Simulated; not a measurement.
**C₂H₈FInO: a few steps of dynamics**

What does C₂H₈FInO do in its first 15 fs with a Langevin thermostat, with the temperature set to 700 K?

Computed with an electronic-structure code, Gaussian basis. Level: PBE/def2-SVP with D4 dispersion.

**1. Structure used throughout**

The structure was relaxed beforehand with PBE0-D4 in a triple-zeta def2 set. In takes the def2 core potential; no spin-orbit term is included.

SMILES `[CH3][In-]([CH3])([OH2+])[F]`, 13 atoms, charge 0, spin multiplicity 1.

Atoms are counted from 1 here; the program's logs count them from 0.

Bond lengths: C1–In2 2.130 Å, C1–H6 1.091 Å, C1–H7 1.091 Å, C1–H8 1.090 Å, In2–C3 2.136 Å, In2–O4 2.398 Å, In2–F5 2.049 Å, C3–H9 1.090 Å, C3–H10 1.091 Å, C3–H11 1.091 Å, O4–H12 0.961 Å, O4–H13 0.986 Å. Angles: In2–C1–H6 108.5°, In2–C1–H7 108.8°, In2–C1–H8 112.3°, H6–C1–H7 108.7°, H6–C1–H8 109.2°, H7–C1–H8 109.4°, C1–In2–C3 143.8°, C1–In2–O4 102.1°, C1–In2–F5 107.1°, C3–In2–O4 101.1°, C3–In2–F5 107.1°, O4–In2–F5 68.6°, In2–C3–H9 108.7°, In2–C3–H10 110.7°, In2–C3–H11 110.9°, H9–C3–H10 109.4°, H9–C3–H11 108.9°, H10–C3–H11 108.2° and more.

Geometry (Å):

```xyz
13

C    -1.8650    0.7794   -1.0036
In    0.0171    0.0089   -0.3702
C     1.1751   -1.7766   -0.1892
O     0.2119    0.9116    1.8424
F     1.3265    1.5838   -0.3181
H    -2.3553    1.2425   -0.1460
H    -1.6943    1.5438   -1.7625
H    -2.5132    0.0040   -1.4109
H     2.1953   -1.5050    0.0829
H     0.7579   -2.4318    0.5772
H     1.1959   -2.3244   -1.1319
H     0.7322    0.4331    2.4935
H     0.8365    1.4960    1.3513
```

**2. The run**

in.yaml reads:

```yaml
crystal:
  periodic: [false, false, false]
  atoms:
    - {symbol: C, position_ang: [-1.865025, 0.779441, -1.003585]}
    - {symbol: In, position_ang: [0.017087, 0.008935, -0.370235]}
    - {symbol: C, position_ang: [1.175066, -1.776612, -0.189243]}
    - {symbol: O, position_ang: [0.211933, 0.911574, 1.842416]}
    - {symbol: F, position_ang: [1.326485, 1.583770, -0.318117]}
    - {symbol: H, position_ang: [-2.355310, 1.242475, -0.146001]}
    - {symbol: H, position_ang: [-1.694262, 1.543753, -1.762490]}
    - {symbol: H, position_ang: [-2.513239, 0.003960, -1.410935]}
    - {symbol: H, position_ang: [2.195262, -1.504986, 0.082945]}
    - {symbol: H, position_ang: [0.757894, -2.431792, 0.577188]}
    - {symbol: H, position_ang: [1.195862, -2.324449, -1.131942]}
    - {symbol: H, position_ang: [0.732221, 0.433100, 2.493493]}
    - {symbol: H, position_ang: [0.836525, 1.496030, 1.351308]}
basis:
  gaussian: {orbitals: def2-SVP}
hamiltonian: {xc: {name: PBE}, dispersion: d4}
md: {timestep: 0.5 fs, n_steps: 30, ensemble: nvt_langevin, temperature: 700, initial_velocities: maxwell_boltzmann, friction: 0.01, seed: 348}
```

On the command line:

```bash
$ dft run in.yaml --threads 4 --pin off --events-out ev --progress --plain --max-ram 11315MiB
```

Log:

```text
Functional definition: PBE
  name "PBE"
  cite "Perdew, Burke & Ernzerhof, Phys. Rev. Lett. 77, 3865 (1996) doi:10.1103/PhysRevLett.77.3865"
  parent pbe
  parameter kappa = 0.804
  parameter beta = 0.06672455060314922
  exchange = pbe_x(kappa = kappa, mu = beta*pi^2/3)
  correlation = pbe_c(beta = beta)
1387 factors; their error is unknown
mean field evaluation 1: about -12109.5107 eV, gradient 9.7e1 eV
mean field evaluation 2: about -12071.0156 eV, gradient 1.6e2 eV
mean field evaluation 4: about -12129.8564 eV, gradient 1.3e1 eV
mean field evaluation 8: about -12130.1957 eV, gradient 2.1e-1 eV
mean field evaluation 16: about -12130.1558 eV, gradient 1.6e-4 eV
mean field -12130.15583594 eV, -445.7750048558 hartree, gradient 5.1e-5 eV, S^2 0.000000; 0 other end points of the search recorded, 0 dependent functions left out
the calculation of the forces begins
reference -12130.15588940 eV, -445.7750068205 hartree; 29, 29 occupied and 93, 93 virtual orbitals, 1387 factors
md step     0: t =     0.00 fs  T =   646.2 K  F+E_penalty+E_count = -12130.37283169 eV  E_kin = 1.085784 eV  (27 SCF iters)
these checks for a lower state are left out or cut short: starts, cluster_reference, orbital_swaps, neighbouring_geometries, increment
1387 factors; their error is unknown
mean field -12130.15156744 eV, -445.7748479912 hartree, gradient 2.1e-5 eV, S^2 0.000000; 0 other end points of the search recorded, 0 dependent functions left out
the calculation of the forces begins
reference -12130.15162087 eV, -445.7748499551 hartree; 29, 29 occupied and 93, 93 virtual orbitals, 1387 factors
md step     1: t =     0.50 fs  T =   603.0 K  F+E_penalty+E_count = -12130.36834205 eV  E_kin = 1.013301 eV  (29 SCF iters, 3 dispersion substeps)
these checks for a lower state are left out or cut short: starts, cluster_reference, orbital_swaps, neighbouring_geometries, increment
1387 factors; their error is unknown
mean field evaluation 32: about -12130.1217 eV, gradient 2.2e-5 eV
mean field -12130.12169146 eV, -445.7737500693 hartree, gradient 2.2e-5 eV, S^2 0.000000; 0 other end points of the search recorded, 0 dependent functions left out
the calculation of the forces begins
reference -12130.12174486 eV, -445.7737520319 hartree; 29, 29 occupied and 93, 93 virtual orbitals, 1387 factors
md step     2: t =     1.00 fs  T =   605.7 K  F+E_penalty+E_count = -12130.33824016 eV  E_kin = 1.017769 eV  (29 SCF iters, 3 dispersion substeps)
[... from here on, the SCF cycles and remarks between the steps are left out ...]
md step     3: t =     1.50 fs  T =   566.4 K  F+E_penalty+E_count = -12130.29417795 eV  E_kin = 0.951787 eV  (29 SCF iters, 3 dispersion substeps)
md step     4: t =     2.00 fs  T =   555.1 K  F+E_penalty+E_count = -12130.25366912 eV  E_kin = 0.932738 eV  (29 SCF iters, 3 dispersion substeps)
md step     5: t =     2.50 fs  T =   545.3 K  F+E_penalty+E_count = -12130.22942842 eV  E_kin = 0.916234 eV  (30 SCF iters, 3 dispersion substeps)
md step     6: t =     3.00 fs  T =   524.9 K  F+E_penalty+E_count = -12130.21276503 eV  E_kin = 0.881987 eV  (30 SCF iters, 3 dispersion substeps)
md step     7: t =     3.50 fs  T =   559.3 K  F+E_penalty+E_count = -12130.18883757 eV  E_kin = 0.939757 eV  (30 SCF iters, 3 dispersion substeps)
md step     8: t =     4.00 fs  T =   525.7 K  F+E_penalty+E_count = -12130.15094360 eV  E_kin = 0.883353 eV  (30 SCF iters, 3 dispersion substeps)
md step     9: t =     4.50 fs  T =   476.9 K  F+E_penalty+E_count = -12130.10851179 eV  E_kin = 0.801369 eV  (30 SCF iters, 3 dispersion substeps)
md step    10: t =     5.00 fs  T =   432.1 K  F+E_penalty+E_count = -12130.07123975 eV  E_kin = 0.726085 eV  (30 SCF iters, 3 dispersion substeps)
md step    11: t =     5.50 fs  T =   403.2 K  F+E_penalty+E_count = -12130.04361038 eV  E_kin = 0.677528 eV  (30 SCF iters, 3 dispersion substeps)
md step    12: t =     6.00 fs  T =   393.2 K  F+E_penalty+E_count = -12130.02899744 eV  E_kin = 0.660644 eV  (30 SCF iters, 3 dispersion substeps)
md step    13: t =     6.50 fs  T =   398.6 K  F+E_penalty+E_count = -12130.02958341 eV  E_kin = 0.669871 eV  (30 SCF iters, 3 dispersion substeps)
md step    14: t =     7.00 fs  T =   396.4 K  F+E_penalty+E_count = -12130.03501504 eV  E_kin = 0.666126 eV  (30 SCF iters, 3 dispersion substeps)
md step    15: t =     7.50 fs  T =   390.1 K  F+E_penalty+E_count = -12130.03284932 eV  E_kin = 0.655441 eV  (30 SCF iters, 3 dispersion substeps)
md step    16: t =     8.00 fs  T =   405.5 K  F+E_penalty+E_count = -12130.02376649 eV  E_kin = 0.681335 eV  (30 SCF iters, 3 dispersion substeps)
md step    17: t =     8.50 fs  T =   396.9 K  F+E_penalty+E_count = -12130.00745801 eV  E_kin = 0.666909 eV  (30 SCF iters, 3 dispersion substeps)
md step    18: t =     9.00 fs  T =   380.4 K  F+E_penalty+E_count = -12129.98636401 eV  E_kin = 0.639245 eV  (28 SCF iters, 3 dispersion substeps)
md step    19: t =     9.50 fs  T =   366.5 K  F+E_penalty+E_count = -12129.97029823 eV  E_kin = 0.615801 eV  (30 SCF iters, 3 dispersion substeps)
md step    20: t =    10.00 fs  T =   367.2 K  F+E_penalty+E_count = -12129.95845399 eV  E_kin = 0.617020 eV  (29 SCF iters, 3 dispersion substeps)
md step    21: t =    10.50 fs  T =   387.1 K  F+E_penalty+E_count = -12129.95429077 eV  E_kin = 0.650533 eV  (29 SCF iters, 3 dispersion substeps)
md step    22: t =    11.00 fs  T =   425.3 K  F+E_penalty+E_count = -12129.96984079 eV  E_kin = 0.714650 eV  (30 SCF iters, 3 dispersion substeps)
md step    23: t =    11.50 fs  T =   429.2 K  F+E_penalty+E_count = -12130.00226185 eV  E_kin = 0.721261 eV  (30 SCF iters, 3 dispersion substeps)
md step    24: t =    12.00 fs  T =   447.7 K  F+E_penalty+E_count = -12130.03455202 eV  E_kin = 0.752279 eV  (30 SCF iters, 3 dispersion substeps)
md step    25: t =    12.50 fs  T =   457.8 K  F+E_penalty+E_count = -12130.05068948 eV  E_kin = 0.769280 eV  (30 SCF iters, 3 dispersion substeps)
md step    26: t =    13.00 fs  T =   492.6 K  F+E_penalty+E_count = -12130.04353026 eV  E_kin = 0.827687 eV  (30 SCF iters, 3 dispersion substeps)
md step    27: t =    13.50 fs  T =   501.8 K  F+E_penalty+E_count = -12130.01341198 eV  E_kin = 0.843277 eV  (30 SCF iters, 3 dispersion substeps)
md step    28: t =    14.00 fs  T =   446.0 K  F+E_penalty+E_count = -12129.96501709 eV  E_kin = 0.749501 eV  (31 SCF iters, 3 dispersion substeps)
md step    29: t =    14.50 fs  T =   406.0 K  F+E_penalty+E_count = -12129.91549396 eV  E_kin = 0.682233 eV  (31 SCF iters, 3 dispersion substeps)
these checks for a lower state are left out or cut short: starts, cluster_reference, orbital_swaps, neighbouring_geometries, increment
1387 factors; their error is unknown
mean field -12129.66869200 eV, -445.7571026462 hartree, gradient 2.7e-5 eV, S^2 0.000000; 0 other end points of the search recorded, 0 dependent functions left out
the calculation of the forces begins
reference -12129.66874496 eV, -445.7571045927 hartree; 29, 29 occupied and 93, 93 virtual orbitals, 1387 factors
1387 factors; their error is unknown
mean field evaluation 256: about -12129.7029 eV, gradient 1.9e0 eV
mean field -12129.66869200 eV, -445.7571026462 hartree, gradient 2.6e-5 eV, S^2 0.000000; 1 other end points of the search recorded, 0 dependent functions left out
the calculation of the forces begins
reference -12129.66874496 eV, -445.7571045927 hartree; 29, 29 occupied and 93, 93 virtual orbitals, 1387 factors
md step    30: t =    15.00 fs  T =   379.7 K  F+E_penalty+E_count = -12129.88047730 eV  E_kin = 0.637969 eV  (30 SCF iters, 3 dispersion substeps)
Total energy: -12129.88053027 eV, -445.7648875591 hartree
Atom 0 at    -2.032432     0.846309    -0.982144 Å, force     0.379123    -0.920818    -0.081900 eV/Å
Atom 1 at     0.037375    -0.018974    -0.398833 Å, force    -1.320984     2.053854     0.042894 eV/Å
Atom 2 at     1.091966    -1.803481    -0.037676 Å, force     0.515997    -1.389723     0.413802 eV/Å
Atom 3 at     0.231957     0.931686     1.871148 Å, force     2.425893    -0.091873     0.027772 eV/Å
Atom 4 at     1.320971     1.725300    -0.299999 Å, force    -0.385791    -0.815658     0.331909 eV/Å
Atom 5 at    -2.679454     1.155683    -0.115921 Å, force     0.562206    -0.308152    -0.271143 eV/Å
Atom 6 at    -1.899396     1.701199    -1.664747 Å, force     0.240057     0.207989     0.019758 eV/Å
Atom 7 at    -2.537305     0.042000    -1.586094 Å, force     0.088674     0.324168     0.428484 eV/Å
Atom 8 at     2.015932    -1.579066     0.597226 Å, force    -0.709260    -0.243204    -0.847073 eV/Å
Atom 9 at     0.353069    -2.343429     0.654711 Å, force     0.779495     0.142625    -0.812508 eV/Å
Atom 10 at     1.326278    -2.425269    -0.984918 Å, force    -0.234782     0.722791     1.341357 eV/Å
Atom 11 at     0.842885     0.502938     2.579672 Å, force    -1.209901     0.810984    -1.558938 eV/Å
Atom 12 at     0.921356     1.448439     1.198043 Å, force    -1.130728    -0.492982     0.965587 eV/Å
Dipole moment:    -0.041303    -0.642236     0.155490 e Å
```

Run time: 69 s. Hardware: 4 threads of Intel Xeon Platinum 8175M at 2.50GHz, shared host.

**3. Frames and traces**

One row in 2; energies are counted from the first frame:

```tsv
time (fs)	T (K)	potential (meV)	C1–In2 (Å)
0.0	646	0.0	2.130
1.0	606	34.6	2.150
2.0	555	119.2	2.169
3.0	525	160.1	2.188
4.0	526	221.9	2.207
5.0	432	301.6	2.226
6.0	393	343.8	2.244
7.0	396	337.8	2.259
8.0	405	349.1	2.273
9.0	380	386.5	2.285
10.0	367	414.4	2.295
11.0	425	403.0	2.304
12.0	448	338.3	2.310
13.0	493	329.3	2.314
14.0	446	407.8	2.316
15.0	380	492.4	2.318
```

Positions (Å) and forces (eV/Å) at 15.0 fs:

```xyz
13

C    -2.032    0.846   -0.982    0.379   -0.921   -0.082
In    0.037   -0.019   -0.399   -1.321    2.054    0.043
C     1.092   -1.803   -0.038    0.516   -1.390    0.414
O     0.232    0.932    1.871    2.426   -0.092    0.028
F     1.321    1.725   -0.300   -0.386   -0.816    0.332
H    -2.679    1.156   -0.116    0.562   -0.308   -0.271
H    -1.899    1.701   -1.665    0.240    0.208    0.020
H    -2.537    0.042   -1.586    0.089    0.324    0.428
H     2.016   -1.579    0.597   -0.709   -0.243   -0.847
H     0.353   -2.343    0.655    0.779    0.143   -0.813
H     1.326   -2.425   -0.985   -0.235    0.723    1.341
H     0.843    0.503    2.580   -1.210    0.811   -1.559
H     0.921    1.448    1.198   -1.131   -0.493    0.966
```

**4. What came out**

```
                         quantity                          value
                           length             30 steps of 0.5 fs
temperature, first and last frame                     646, 380 K
         temperature, second half  mean 417 K, from 366 to 502 K
           swing of the potential                        492 meV
                  range of C1–In2               2.130 to 2.318 Å
```

From 646 K at the start the temperature swings between 366 and 646 K: with 13 atoms it has no steady value yet; energy flows between kinetic and potential parts, and any thermostat adds or takes heat. C1–In2 swings most, by 0.19 Å; no bond breaks. A run of 15 fs gives no averages.
